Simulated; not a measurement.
Run this with the program, Python API and show what comes out.

`run_dfpt.py`
```python
# -*- coding: utf-8 -*-
from pathlib import Path
import logging
import sys

import dft
import numpy as np

logging.basicConfig(stream=sys.stdout, format="%(name)s: %(message)s")
log = logging.getLogger("run")
log.setLevel(logging.INFO)


def main():
    vectors = np.array([
        [5.414996, 0.0, 0.0],
        [-2.707498, 4.689524, 0.0],
        [0.0, 0.0, 5.046845],
    ])
    xtal = (
        dft.Lattice.of(vectors)
        .atom("Li", [2 / 3, 1 / 3, 0.5])
        .atom("Li", [1 / 3, 2 / 3, 0.5])
        .atom("Mg", [0.661456, 0.0, 0.0])
        .atom("Mg", [0.338544, 0.338544, 0.0])
        .atom("Mg", [0.0, 0.661456, 0.0])
        .atom("Mg", [0.0, 0.0, 0.5])
    )

    calculation = (
        xtal.calculation()
        .basis(550)
        .functional("lda")
        .pseudopotentials("paw")
        .occupations(dft.OccupationsMethod.FERMI_DIRAC, width=0.1)
        .kpoints(8, 8, 6)
        .phonons("dfpt", points=[(0, 0, 0), (0, 0, 0.5)])
    )
    out = calculation.run(threads=1, runs_dir="runs")
    ph = out.phonons

    for q in ph.qpoints:
        print("q =", np.round(q.q_frac, 3), "1/cm:", " ".join(f"{w:.1f}" for w in q.omega_inv_cm))


if __name__ == "__main__":
    main()
```

```console
$ python run_dfpt.py
RunWarning: eigensolver did not converge (k=0): 1 band(s) unlocked after 20 sweeps at ethr=1.53e-12 eV (storage-precision floor; scheduled 1.00e-12 eV) (lowest unlocked band 28, counted from 0; max [...]
q = [0. 0. 0.] 1/cm: -0.0 -0.0 -0.0 127.3 127.3 149.6 149.6 192.8 203.6 209.6 209.6 209.9 229.5 229.5 269.1 269.1 272.5 282.2
q = [0.  0.  0.5] 1/cm: 81.3 81.3 89.3 89.3 139.3 139.3 146.7 157.7 186.2 213.7 213.7 223.3 236.4 236.4 272.6 272.6 281.1 292.6
```
(Warnings from the package without file and line, shortened.)

Caveats:
- The cell isn't relaxed first, so the values belong to this volume.
- This cell is a computed structure, which may not be the phase found in nature.
- The structure is taken as given; imaginary modes can come from an unrelaxed or unstable start. Phonons of metals also depend on mesh and smearing.
- The whole script took 21 min on 1 thread of Intel(R) Xeon(R) Processor @ 2.50GHz (Skylake/Cascade Lake), with other jobs on the host, peak memory 1.8 GiB.

(A comment or docstring line of the script was reworded after the run, the code is as it ran; lines on the test bed's own set-up are left out of the output.)
